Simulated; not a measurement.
**SiGeHO (quartet): trial inputs and their diagnosis at a displaced geometry (v1)**

3 inputs are run for SiGeHO (quartet) as typed; the log has to tell whether the result can be used and what must change.

Computed with an electronic-structure code, Gaussian basis. Level: the settings change from run to run.

28 further runs of the same task are left out: 13 that didn't finish, 15 set aside as unsound or not needed. Runs told in other sessions of the task aren't counted.

## Step 1: The system

The geometry is a PBE0/def2-TZVP stationary point (not a proven minimum) with its atoms shifted at random (size 0.040 Å). No spin-orbit coupling is included. The filled d shell of Ge may be among the frozen orbitals whatever the setting's name suggests.

4 atoms, charge 0, spin multiplicity 4.

Atoms are counted from 1 here; the program's logs count them from 0.

Bond lengths: Ge1–Si2 2.374 Å, Ge1–H4 1.541 Å, Si2–O3 1.522 Å. Angles: Si2–Ge1–H4 127.3°, Ge1–Si2–O3 78.9°.

## Step 2: Attempt 1

The input, in.yaml:

```yaml
crystal:
  periodic: [false, false, false]
  atoms:
    - {symbol: Ge, position_ang: [-0.005730, -0.042876, 0.861779]}
    - {symbol: Si, position_ang: [-0.006563, 0.600787, -1.422886]}
    - {symbol: O, position_ang: [0.041401, -0.915481, -1.546746]}
    - {symbol: H, position_ang: [-0.061376, 0.881270, 2.093215]}
basis:
  gaussian: {orbitals: def2-SVP}
magnetization: {spin_polarized: false, initial_magnetization: 3}
correlation: {method: full_ci, electrons: outside_noble_gas}
accuracy: high
scf: {lower_state_search: full}
output: {forces: true}
```

The run is started by

```bash
> dft run in.yaml --threads 1 --pin off --events-out ev --progress --plain --max-ram 2393MiB
```

Output:

```text
Error: YAML parse error: error: line 11 column 23: unknown variant `full_ci`, expected one of mp2, rpa, ccsd, ccsd_t, bccd, bccd_t, ccsdt, ccsdt_q, ccsdt_q_b, ccsdtq, fci, sc_nevpt2, fic_nevpt4_sd, fic_mrcisd_q, fic_mrcisd_q_relaxed
  --> <input>:11:23
   |
 9 |   gaussian: {orbitals: def2-SVP}
10 | magnetization: {spin_polarized: false, initial_magnetization: 3}
11 | correlation: {method: full_ci, electrons: outside_noble_gas}
   |                       ^ unknown variant `full_ci`, expected one of mp2, rpa, ccsd, ccsd_t, bccd, bccd_t, ccsdt, ccsdt_q, ccsdt_q_b, ccsdtq, fci, sc_nevpt2, fic_nevpt4_sd, fic_mrcisd_q, fic_mrcisd_q_relaxed
12 | accuracy: high
13 | scf: {lower_state_search: full}
   |
```

Run time: 0.03 s. Hardware: 1 thread of Arm Neoverse V1, shared host.

What is wrong: The run was refused. The method's name isn't one that the program knows. To mend it, name one from the list in the message.

## Step 3: Attempt 2

The input, in.yaml:

```yaml
crystal:
  periodic: [false, false, false]
  atoms:
    - {symbol: Ge, position_ang: [-0.005730, -0.042876, 0.861779]}
    - {symbol: Si, position_ang: [-0.006563, 0.600787, -1.422886]}
    - {symbol: O, position_ang: [0.041401, -0.915481, -1.546746]}
    - {symbol: H, position_ang: [-0.061376, 0.881270, 2.093215]}
basis:
  gaussian: {orbitals: cc-pVDZ}
magnetization: {spin_polarized: false, initial_magnetization: 3}
correlation: {method: sc_nevpt2, electrons: valence}
accuracy: high
output: {forces: true}
```

The command is unchanged.

Output:

```text
Error: this correlation method needs an active space: name one as the reference
```

Wall time 0.03 s (1 thread of Arm Neoverse V1, shared host).

Diagnosis: The run was refused. This method needs an active space and has none. Fix: add an active_space block.

## Step 4: Attempt 3

The input, in.yaml:

```yaml
crystal:
  periodic: [false, false, false]
  atoms:
    - {symbol: Ge, position_ang: [-0.010828, -0.081023, 1.628504]}
    - {symbol: Si, position_ang: [-0.012402, 1.135307, -2.688828]}
    - {symbol: O, position_ang: [0.078235, -1.729984, -2.922886]}
    - {symbol: H, position_ang: [-0.115982, 1.665336, 3.955548]}
basis:
  gaussian: {orbitals: cc-pVDZ}
magnetization: {spin_polarized: true, initial_magnetization: 3}
correlation: {method: ccsd_t, electrons: outside_noble_gas}
accuracy: high
output: {forces: true}
```

The command is unchanged.

Output:

```text
Functional definition: HF
  name "HF"
  cite "Fock, Z. Phys. 61, 126 (1930) doi:10.1007/BF01340294"
  parent pbe
  exchange = exact_x
  correlation = 0
1169 factors; integrals over basis functions are off by at most 4.4e-9 eV
mean field evaluation 1: about -66354.0358 eV, gradient 4.7e1 eV
mean field evaluation 2: about -66354.0660 eV, gradient 4.7e1 eV
mean field evaluation 4: about -66351.6366 eV, gradient 4.3e1 eV
mean field evaluation 8: about -66372.4452 eV, gradient 5.7e0 eV
mean field evaluation 16: about -66379.2546 eV, gradient 9.1e-3 eV
mean field evaluation 32: about -66378.2824 eV, gradient 5.1e0 eV
mean field evaluation 64: about -66380.5013 eV, gradient 9.2e-3 eV
mean field evaluation 96: about -66379.2361 eV, gradient 1.7e-1 eV
mean field evaluation 128: about -66378.1367 eV, gradient 9.0e0 eV
mean field evaluation 160: about -66380.4830 eV, gradient 2.7e-1 eV
mean field evaluation 192: about -66380.0011 eV, gradient 5.5e-1 eV
mean field evaluation 224: about -66380.5480 eV, gradient 8.9e-1 eV
mean field evaluation 256: about -66380.4624 eV, gradient 1.1e-1 eV
mean field evaluation 288: about -66376.7627 eV, gradient 1.7e1 eV
mean field evaluation 320: about -66379.2050 eV, gradient 2.7e0 eV
mean field evaluation 352: about -66380.4541 eV, gradient 7.6e-1 eV
mean field evaluation 384: about -66379.3912 eV, gradient 5.8e0 eV
mean field evaluation 416: about -66380.5781 eV, gradient 2.1e0 eV
mean field evaluation 448: about -66380.1143 eV, gradient 5.4e-1 eV
mean field evaluation 480: about -66380.5688 eV, gradient 6.5e-4 eV
mean field evaluation 512: about -66377.7426 eV, gradient 1.0e1 eV
mean field evaluation 544: about -66377.9656 eV, gradient 1.3e1 eV
mean field evaluation 576: about -66380.5688 eV, gradient 3.3e-3 eV
mean field evaluation 608: about -66380.3963 eV, gradient 6.5e-1 eV
mean field evaluation 640: about -66380.2530 eV, gradient 3.4e-2 eV
mean field evaluation 672: about -66380.2587 eV, gradient 4.3e-1 eV
mean field evaluation 704: about -66380.1700 eV, gradient 4.4e-3 eV
mean field evaluation 736: about -66380.1448 eV, gradient 8.1e-1 eV
mean field evaluation 768: about -66380.1279 eV, gradient 8.4e-2 eV
mean field evaluation 800: about -66379.9699 eV, gradient 6.0e-3 eV
mean field evaluation 832: about -66379.9470 eV, gradient 7.5e-3 eV
mean field evaluation 864: about -66379.9800 eV, gradient 1.8e0 eV
Error: SIGTERM received: run cancelled behind 867 evaluations of the mean field
```

Wall time 79 s (1 thread of Arm Neoverse V1, shared host).

**Diagnosis.** The run was cut at its time limit. The coordinates are scaled by the bohr-ångström factor. The shortest distance is 2.88 Å, against 1.52 Å in the geometry of step 1. To mend it, restore the coordinates in ångström.

## Step 5: How the runs ended

```csv
attempt,level,ended,cause,time
1,'full_ci'/def2-SVP,refused,the method's name isn't one that the program knows,0.03 s
2,'sc_nevpt2'/cc-pVDZ,refused,this method needs an active space and has none,0.03 s
3,CCSD(T) on UHF/cc-pVDZ,cut at its time limit,the coordinates are scaled by the bohr-ångström factor,79 s
```

2 refused, 1 cut at its time limit.
